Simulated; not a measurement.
# CuO (Cccm): which magnetic order lies lowest, part 2 of 2

Aim: at the geometry relaxed with parallel moments, start CuO (Cccm) in several magnetic orders and compare their energies.

DFT PBE+U (U_eff = 4 eV on Cu 3d), scalar-relativistic, plane waves, PAW. The steps go on from the part before.

## 11. Seeking zero pressure in the chosen order

Input file input.yaml:

```yaml
crystal:
  lattice:
    - [4.174418405, 0.0, 0.3305692971]
    - [0.0, 4.1521210669, 0.0]
    - [-0.4124906602, 0.0, 5.2015957502]
  atoms:
    - { symbol: Cu, position: [0.25, 0.25, 0.0], spin: 0.61 }
    - { symbol: Cu, position: [0.25, -0.25, 0.5], spin: 0.61 }
    - { symbol: O, position: [0.5, -3.5267e-05, 0.25] }
    - { symbol: O, position: [0.5, 3.5267e-05, 0.75] }
    - { symbol: Cu, position: [0.75, 0.75, 0.0], spin: -0.61 }
    - { symbol: Cu, position: [0.75, 0.25, 0.5], spin: -0.61 }
    - { symbol: O, position: [1.0, 0.499964733, 0.25] }
    - { symbol: O, position: [1.0, 0.500035267, 0.75] }
basis:
  ecutwfc: 420
  ecutrho_ratio: 4
kpoints:
  mp_grid: { grid: [8, 8, 6] }
hamiltonian:
  xc: pbe
  hubbard: { sites: [{ species: Cu, l: d, u_eff: 4.0 }] }
scf:
  occupations: { method: gaussian, width: 0.05 }
  lower_state_search: "off"
output:
  forces: true
  stress: true
  eigenvalues: true
  populations: true
magnetization:
  spin_polarized: true
relax:
  f_tol: 0.01
  max_steps: 30
  cell: { stress_tol: 0.05 }
checkpoint:
  read: start.run
  write: ck
  compress: false
  write_wavefunctions: false
  write_every: 100000
```

It reads its starting density from start.run, saved by an earlier run on this cell.

Run with:

```console
$ dft run input.yaml --threads 8 --pin off --max-ram 22528MiB --backend cpu --events-out ev --progress --plain --runs-dir out
```

Log:

```text
Warning: checkpoint.read: spin seed differs: saved 75f7b7f6aa9e…, current 1ed88c165558…; the loaded state replaces the seed-built initial guess (but the starting_ns of a DFT+U solve that opens without the state's occupation matrices), so the run may converge into the producing seed's basin, or, where the symmetry group that follows from this deck's starting moments and starting_ns does not hold the saved magnetisation, lose that magnetisation at its first build. Where atoms have moved since the state was saved, this difference can also decide whether moments are moved with them. A self-consistent run of this deck without the state starts from its starting moments and, under a DFT+U term, its starting_ns
Warning: RAYON_NUM_THREADS=8 ignored (pool sized by the plan → 8); use --threads N
Cu: projections on atomic orbitals take those of the free atom [Ne] 3s2 3p6 3d10 4s1, of charge +0.00 (hamiltonian.pseudopotentials.projection_atoms); the dataset's partial waves leave at most 2.0e-6 of an orbital's norm unspanned inside its sphere
O: projections on atomic orbitals take those of the free atom [He] 2s2 2p4, of charge +0.00 (hamiltonian.pseudopotentials.projection_atoms); the dataset's partial waves leave at most 1.9e-8 of an orbital's norm unspanned inside its sphere
Engine: dft, aarch64-unknown-linux-gnu
Pseudopotentials: kind: paw
Pseudopotential: Cu, paw, valence charge 19, recommended cutoff 420 eV (normal), Cu.paw
Pseudopotential: O, paw, valence charge 6, recommended cutoff 420 eV (normal), O.paw
Functional definition: PBE
  parameter kappa = 0.804
  parameter beta = 0.06672455060314922
  exchange = pbe_x(kappa = kappa, mu = beta*pi^2/3)
  correlation = pbe_c(beta = beta)
Crystal: 8 atoms, lattice volume = 90.724 Å³
Basis set: ecut = 420 eV, 1761 PW (Γ), exchange–correlation on 60×60×72 points (8 copies of the dense FFT grid, shifted against one another)
Bands: 62, of which v1, the nominal top of the filled ones, is band 50 counted from 1 (49 counted from 0)
Symmetry: 4 space group operations
Space group: P21/c (ITA 14), of the structure as read, at distance tolerance 4.5e-5 Å
Magnetic group: BNS 14.84 (UNI 91), of the structure as read, at distance tolerance 4.5e-5 Å
k-points: 130 of 384
Non-local potential: Cu, projectors of the file, l = 0: 3, l = 1: 2, l = 2: 3, l = 3: 1
Non-local potential: O, projectors of the file, l = 0: 2, l = 1: 2, l = 2: 1
PAW form: soft (Blöchl's): semilocal exchange-correlation on the pseudo side does not see the compensation charge
PAW one-centre angular grid: Cu, 590 points (default); XC on 64 Gauss nodes
PAW one-centre angular grid: O, 110 points (default); XC on 64 Gauss nodes
Initial density: read from a saved state, or passed on in memory by an earlier SCF of this step, an earlier step, the calling program or the single point that the run made first
Stability of the state it starts from, as read at its close in the collinear treatment: not read negative (Ritz values of 1 − χ₀K, real part plus size of imaginary part, from 0.61 to 0.69, by its mixing steps under the symmetry group of the SCF that read it); its run was given moments
Starting moments: Σ|m| = 2.44 μB on 4 of 8 sites; this step starts from the density that it was given
Initial wavefunctions: pseudopotential atomic-orbital guess
Functional: x = pbe(κ = 0.804, μ = 0.2195149727645171), c = pbe(β = 0.06672455060314922)
the translation (0.5, 0.5, 0) carries every atom to within crystal.symmetry.tolerance of an atom of its element with the starting moment reversed, but both spin channels are solved: the run starts from a saved state that isn't shown to keep it, or this solve from the single point that its walk made first
iter 1 solved again at ethr=2.17e-7 eV; its pass at ethr=3.10e-3 eV (dr2=2.17e-4 eV) is discarded
SCF iter   1: F=—  HF=-28761.935929 eV  |F-HF|=—  |Δ(HF+E_count)|=         —  Δρ=9.38e-5 (↑9.38e-5 ↓8.36e-5)  dr2=4.37e-6  dr2_m=4.77e-6  M=-0.000 μB ∫|m|=3.017 μB  β_m=0.30  ethr=2.17e-7  ⟨swp⟩=3.0  Hψ=95391  notcnv=0
preconditioner: auto → Kerker (q_TF=auto, 2.773 Å⁻¹)  [metal: Δε(μ)=0.037 eV  Ē_g=12.916 eV  σ=0.050 eV  W_gap=0.38  n_scr=28 (ndim 8)  ℏωp=32.1 eV  f_vac=0.064  D(μ)=0.28/eV (n_scr^D=0)]
spin=Collinear: Kerker preconditioning applied to the charge; magnetization (m = ρ↑ − ρ↓) channel mixes plain (no charge-response kernel on spin).
SCF iter   2: F=—  HF=-28761.935931 eV  |F-HF|=—  |Δ(HF+E_count)|=   1.45e-6  Δρ=6.20e-5 (↑6.05e-5 ↓6.20e-5)  dr2=1.18e-6  dr2_m=2.56e-6  M=0.000 μB ∫|m|=3.017 μB  β_m=0.59  ethr=4.37e-9  ⟨swp⟩=2.3  Hψ=24322  notcnv=0
SCF iter   3: F=—  HF=-28761.935933 eV  |F-HF|=—  |Δ(HF+E_count)|=   2.13e-6  Δρ=6.70e-5 (↑6.70e-5 ↓4.13e-5)  dr2=4.65e-6  dr2_m=1.04e-6  M=-0.000 μB ∫|m|=3.018 μB  β_m=0.51  ethr=1.18e-9  ⟨swp⟩=2.0  Hψ=28834  notcnv=0
SCF iter   4: F=—  HF=-28761.935932 eV  |F-HF|=—  |Δ(HF+E_count)|=   7.20e-7  Δρ=9.33e-6 (↑7.37e-6 ↓9.33e-6)  dr2=1.27e-7  dr2_m=1.08e-8  M=0.000 μB ∫|m|=3.018 μB  β_m=0.69  ethr=1.18e-9  ⟨swp⟩=2.0  Hψ=28867  notcnv=0
SCF iter   5: F=—  HF=-28761.935932 eV  |F-HF|=—  |Δ(HF+E_count)|=   7.51e-9  Δρ=1.07e-5 (↑5.86e-6 ↓1.07e-5)  dr2=1.27e-7  dr2_m=8.24e-9  M=-0.000 μB ∫|m|=3.018 μB  β_m=0.55  ethr=1.00e-10  ⟨swp⟩=3.9  Hψ=46475  notcnv=0
SCF iter   6: F=-28761.935932 eV  HF=-28761.935932 eV  |F-HF|=1.55e-9  |Δ(HF+E_count)|=   1.88e-8  Δρ=2.52e-6 (↑2.52e-6 ↓1.88e-6)  dr2=8.67e-9  dr2_m=2.71e-10  M=0.000 μB ∫|m|=3.018 μB  ethr=1.00e-10  ⟨swp⟩=2.1  Hψ=49522  notcnv=0
SCF 1 converged in 6 iterations: F = -28761.935932 eV  dr2 = 8.67e-9
relax step   1: F+E_penalty+E_count = -28761.93593206 eV  Δ(F+E_penalty+E_count) = +0.000e0 eV  max|allowed force component| = 4.580e-5 eV/Å  Δτ_max = 0.0000 Å  P = -0.110 GPa  Ω = 90.724 Å³  (6 SCF iters, dr2 threshold 1.00e-7 eV, accepted)
[... from here on, the SCF cycles and remarks between the steps are left out ...]
relax step   2: F+E_penalty+E_count = -28761.93991091 eV  Δ(F+E_penalty+E_count) = -3.979e-3 eV  max|allowed force component| = 4.367e-5 eV/Å  Δτ_max = 0.0000 Å  P = -0.073 GPa  Ω = 90.712 Å³  energy of the carried Pulay correction = +9.819e-5 eV  (5 SCF iters, dr2 threshold 8.00e-7 eV, accepted)
relax step   3: F+E_penalty+E_count = -28761.94994141 eV  Δ(F+E_penalty+E_count) = -1.003e-2 eV  max|allowed force component| = 7.474e-5 eV/Å  Δτ_max = 0.0000 Å  P = -0.038 GPa  Ω = 90.385 Å³  energy of the carried Pulay correction = +1.600e-3 eV  (8 SCF iters, dr2 threshold 7.89e-7 eV, accepted)
relax step   4: F+E_penalty+E_count = -28761.95003482 eV  Δ(F+E_penalty+E_count) = -9.340e-5 eV  max|allowed force component| = 6.137e-5 eV/Å  Δτ_max = 0.0000 Å  P = -0.006 GPa  Ω = 90.377 Å³  energy of the carried Pulay correction = +1.605e-3 eV  (6 SCF iters, dr2 threshold 5.35e-8 eV, accepted)
relax step   5: F+E_penalty+E_count = -28761.95351644 eV  Δ(F+E_penalty+E_count) = -3.482e-3 eV  max|allowed force component| = 4.443e-5 eV/Å  Δτ_max = 0.0000 Å  P = +0.049 GPa  Ω = 90.377 Å³  stress off target by 3.49e-1 GPa  SCF on the basis re-selected at this cell (its energy is not comparable with the rows above)  (9 SCF iters)
relax step   6: F+E_penalty+E_count = -28761.95650599 eV  Δ(F+E_penalty+E_count) = -2.990e-3 eV  max|allowed force component| = 1.536e-4 eV/Å  Δτ_max = 0.0000 Å  P = +0.027 GPa  Ω = 90.183 Å³  energy of the carried Pulay correction = +8.070e-4 eV  (6 SCF iters, dr2 threshold 3.05e-7 eV, accepted)
relax step   7: F+E_penalty+E_count = -28761.95642063 eV  Δ(F+E_penalty+E_count) = +8.536e-5 eV  max|allowed force component| = 5.330e-5 eV/Å  Δτ_max = 0.0000 Å  P = +0.008 GPa  Ω = 90.208 Å³  energy of the carried Pulay correction = +7.122e-4 eV  (6 SCF iters, dr2 threshold 7.93e-9 eV, accepted)
relax step   8: F+E_penalty+E_count = -28761.95662846 eV  Δ(F+E_penalty+E_count) = -2.078e-4 eV  max|allowed force component| = 5.700e-5 eV/Å  Δτ_max = 0.0000 Å  P = +0.009 GPa  Ω = 90.208 Å³  stress off target by 1.09e-1 GPa  SCF on the basis re-selected at this cell (its energy is not comparable with the rows above)  (8 SCF iters)
relax step   9: F+E_penalty+E_count = -28761.95721330 eV  Δ(F+E_penalty+E_count) = -5.848e-4 eV  max|allowed force component| = 4.232e-5 eV/Å  Δτ_max = 0.0000 Å  P = +0.007 GPa  Ω = 90.137 Å³  energy of the carried Pulay correction = +2.971e-4 eV  (6 SCF iters, dr2 threshold 2.95e-8 eV, accepted)
relax step  10: F+E_penalty+E_count = -28761.95682519 eV  Δ(F+E_penalty+E_count) = +3.881e-4 eV  max|allowed force component| = 4.273e-5 eV/Å  Δτ_max = 0.0000 Å  P = +0.004 GPa  Ω = 90.137 Å³  stress off target by 5.27e-2 GPa  SCF on the basis re-selected at this cell (its energy is not comparable with the rows above)  (8 SCF iters)
relax step  11: F+E_penalty+E_count = -28761.95702277 eV  Δ(F+E_penalty+E_count) = -1.976e-4 eV  max|allowed force component| = 2.637e-5 eV/Å  Δτ_max = 0.0000 Å  P = -0.001 GPa  Ω = 90.105 Å³  energy of the carried Pulay correction = +1.348e-4 eV  (6 SCF iters, dr2 threshold 6.93e-9 eV, accepted)
relax step  12: F+E_penalty+E_count = -28761.95696783 eV  Δ(F+E_penalty+E_count) = +5.494e-5 eV  max|allowed force component| = 2.983e-5 eV/Å  Δτ_max = 0.0000 Å  P = -0.002 GPa  Ω = 90.105 Å³  stress off target by 2.33e-2 GPa  SCF on the basis re-selected at this cell (its energy is not comparable with the rows above)  (6 SCF iters)
basis re-selected at this cell: Δ(F+E_penalty+E_count) = +5.494e-5 eV, ΔP = -0.001 GPa vs the last step (what re-selecting the basis moved, of the pressure what is left beyond the Pulay correction that the steps carried, after the strain that the cell walked since its last selection, with what the two solves' SCF thresholds leave and, on support functions, any second-order correction that the steps lacked; it is no measure of the basis error at this ecutwfc). This SCF's stress stands 2.33e-2 GPa from its target on what of the cell is left free (relax.cell.stress_tol is 5.00e-2 GPa) and its largest allowed force component is 2.98e-5 eV/Å (relax.f_tol is 1.00e-2 eV/Å): within both
SCF converged after 6 iterations
Magnetization: -0.0000 μB (50.0000 up, 50.0000 down)
Absolute magnetization: 2.9821 μB (∫|ρ↑−ρ↓|, with the PAW one-centre terms)
Spin contamination: 1.6493 ħ² per cell (⟨S²⟩ above its minimum at these occupations)
Per-site moments (μB) at R_I (Å): [(0.5513248194308407, 0.8120804483321308), (0.5513248194308409, 0.8120804483321308), (-1.0873492087853466e-7, 0.8120804483321308), (-1.0873492064425106e-7, 0.8120804483321308), (-0.551324655203336, 0.8120806173207374), (-0.5513246552033365, 0.8120806173207374), (-1.0873492083056859e-7, 0.8120804483321309), (-1.0873492065816318e-7, 0.8120804483321308)]
Free energy (F): -28761.956968 eV
Harris-Foulkes:  -28761.956968 eV  (|F-HF|=1.09e-11)
Internal energy: -28761.956911 eV  (E = F + TS)
E sigma→0 (E₀):  -28761.956939 eV
Entropy (-TS):   -0.000057 eV (-0.007 meV/atom)
Fermi energy:    10.359006 eV
--- Per-component energies (eV) ---
  E_band       = -1947.990498
  E_kinetic    = 1881.412570
  E_local      = -20385.158592  (includes V_loc(G=0)·N_el)
  E_nonlocal   = 1751.340474
  E_hartree    = 8817.369847
  E_xc         = -645.798482
  E_vxc        = -828.744699  (∫ρ·V_xc dr)
  E_hubbard    = 2.711163  (on-site DFT+U / exact-exchange correction)
  E_vhub       = -69.662479  (the Hubbard potential's part of the band-sum identity)
  E_paw        = -7274.853669  (= ΣΔE_a)
  E_vpaw       = -1931.928392  (= ΣTr[D̂ρ^β])
  E_aug_tail   = 0.011464  (compensation charges beyond the density's cutoff)
  E_ewald      = -12908.991686
  E_smearing   = -0.000057  (= −TS)
  E_closure    = 0.000000  (closes the sum)
  Σ components = -28761.956968   (vs F -28761.956968, Δ=0.00e0)
--- Forces (eV/Å), atoms counted from 1 ---
  atom   1  Cu     0.00000000     0.00000000     0.00000000
  atom   2  Cu     0.00000000     0.00000000     0.00000000
  atom   3  O      0.00000454     0.00002983     0.00000036
  atom   4  O      0.00000454    -0.00002983     0.00000036
  atom   5  Cu    -0.00000000     0.00000000    -0.00000000
  atom   6  Cu    -0.00000000     0.00000000     0.00000000
  atom   7  O     -0.00000454     0.00002983    -0.00000036
  atom   8  O     -0.00000454    -0.00002983    -0.00000036
  max |Σ_I F_I| component: 0.00e0 eV/Å
--- Stress (GPa, compression-positive) ---
        0.018170       0.000000       0.001501
        0.000000      -0.023288      -0.000000
        0.001500      -0.000000      -0.000741
  P = ⅓ Tr σ = -0.0020 GPa (-0.020 kbar)
--- Band table (eV; the first three rows and the last of 260) ---
  k-point 0 ↑: bands = ["-102.5787", "-102.5786", "-101.8371", "-101.8370", "-60.2287", "-60.2274", "-60.2140", "-60.2107", "-59.3680", "-59.3671", "-59.2874", "-59.2859", "-59.2717", "-59.2682", "-59.0974", "-59.0967", "-8.9420", "-7.7886", "-7.6458", "-7.4606", "2.1945", "3.2376", "3.5843", "3.6230", "4.1374", "5.1261", "5.1589", "5.3398", "5.4212", "5.5050", "5.5940", "5.8541", "5.9943", "6.0930", "6.1350", "6.1524", "6.2015", "6.2425", "6.3092", "6.4215", "6.7047", "6.7422", "7.1528", "7.4247", "7.4421", "8.0124", "8.2208", "8.2868", "8.3011", "10.3048", "11.3390", "11.6797", "11.9599", "12.8848", "16.6614", "17.7146", "17.7360", "19.1913", "20.6859", "21.4234", "22.0294", "22.8930"]
[... 3 lines left out ...]
Occupation matrices written to <dir>
--- Relaxed structure (8 steps of the walk, 8 accepted, 4 SCFs on fresh bases) ---
  F+E_penalty+E_count = -28761.95696783 eV   max|allowed force component| = 2.983e-5 eV/Å   (the final SCF, on the basis selected at the relaxed cell)
  cell:  # Å, volume = 90.1052 Å³
    - [4.401229148246535, 3.101138972547682e-17, 0.3486815712673454]
    - [2.6628379029406795e-17, 3.912273951151367, 5.325675805881358e-17]
    - [-0.41223026998955736, 6.407235349254464e-17, 5.200290237021267]
  atoms:
    - { symbol: Cu, position: [0.24999999999999997, 0.24999999999999992, -3.469446951953614e-18] }
    - { symbol: Cu, position: [0.25, -0.24999999999999992, 0.49999999999999994] }
    - { symbol: O, position: [0.4999999174546711, -1.7686579597883525e-5, 0.25000000014407153] }
    - { symbol: O, position: [0.499999917454671, 1.7686579597883522e-5, 0.7500000001440718] }
    - { symbol: Cu, position: [0.75, 0.7499999999999998, -6.938893903907228e-18] }
    - { symbol: Cu, position: [0.75, 0.24999999999999992, 0.49999999999999994] }
    - { symbol: O, position: [1.0000000825453288, 0.4999823134204021, 0.2499999998559283] }
    - { symbol: O, position: [1.000000082545329, 0.5000176865795977, 0.7499999998559281] }
--- Löwdin populations: 8 sites ---
  site symbol       q [e]    m [muB]
     0     Cu     17.9728     0.4931
     1     Cu     17.9728     0.4931
     2      O      6.9162    -0.0000
     3      O      6.9162    -0.0000
     4     Cu     17.9728    -0.4931
     5     Cu     17.9728    -0.4931
     6      O      6.9162    -0.0000
     7      O      6.9162    -0.0000
  spilling = 0.004440 (of n_electrons = 100.000000)
```

It took 4.7 min on 8 threads of Arm Neoverse N1, shared host; peak memory 1.6 GiB.

Relaxation path:

| step | energy from step 1 (meV/atom) | largest force component (eV/Å) | pressure (GPa) | volume (Å³/atom) |
| --- | --- | --- | --- | --- |
| 1 | 0.0 | 0.000 | -0.11 | 11.340 |
| 2 | -0.5 | 0.000 | -0.07 | 11.339 |
| 3 | -1.8 | 0.000 | -0.04 | 11.298 |
| 4 | -1.8 | 0.000 | -0.01 | 11.297 |
| 5 | -2.2 | 0.000 | 0.05 | 11.297 |
| 6 | -2.6 | 0.000 | 0.03 | 11.273 |
| 7 | -2.6 | 0.000 | 0.01 | 11.276 |
| 8 | -2.6 | 0.000 | 0.01 | 11.276 |
| 9 | -2.7 | 0.000 | 0.01 | 11.267 |
| 10 | -2.6 | 0.000 | 0.00 | 11.267 |
| 11 | -2.6 | 0.000 | 0.00 | 11.263 |
| 12 | -2.6 | 0.000 | 0.00 | 11.263 |

Step 1 is the start. Steps 5, 8, 10 repeat a cell on a basis chosen anew, so the energy can jump there without a move. Step 12 repeats the geometry before it on a plane-wave basis chosen anew for the final cell, which leaves the energy as it was.

This gives: volume 11.263 Å³/atom, pressure 0.00 GPa, mesh gap 0.12 eV, spin moments in the atoms' spheres Cu 0.55, -0.55 μB.

## 12. Summary of results

The summary covers parts 1 to 2.

| quantity | value |
| --- | --- |
| orders tried | 4 |
| lowest | antiferromagnetic, propagation vector (1, 0, 0) (2) |
| largest moment there | 0.56 μB |
| next above it | antiferromagnetic, in the cell as typed, 0.1 meV/atom |
| volume in the chosen order | 11.26 Å³/atom at 0.00 GPa |

In words: Of the orders that kept their pattern, the lowest is: antiferromagnetic, propagation vector (1, 0, 0) (2). The next lies 0.1 meV/atom higher, too close to settle here. Only these orders were tried, at zero temperature; the one found in experiment may not be among them. Open d and f shells can converge to several self-consistent states; these numbers belong to the ones reached here.
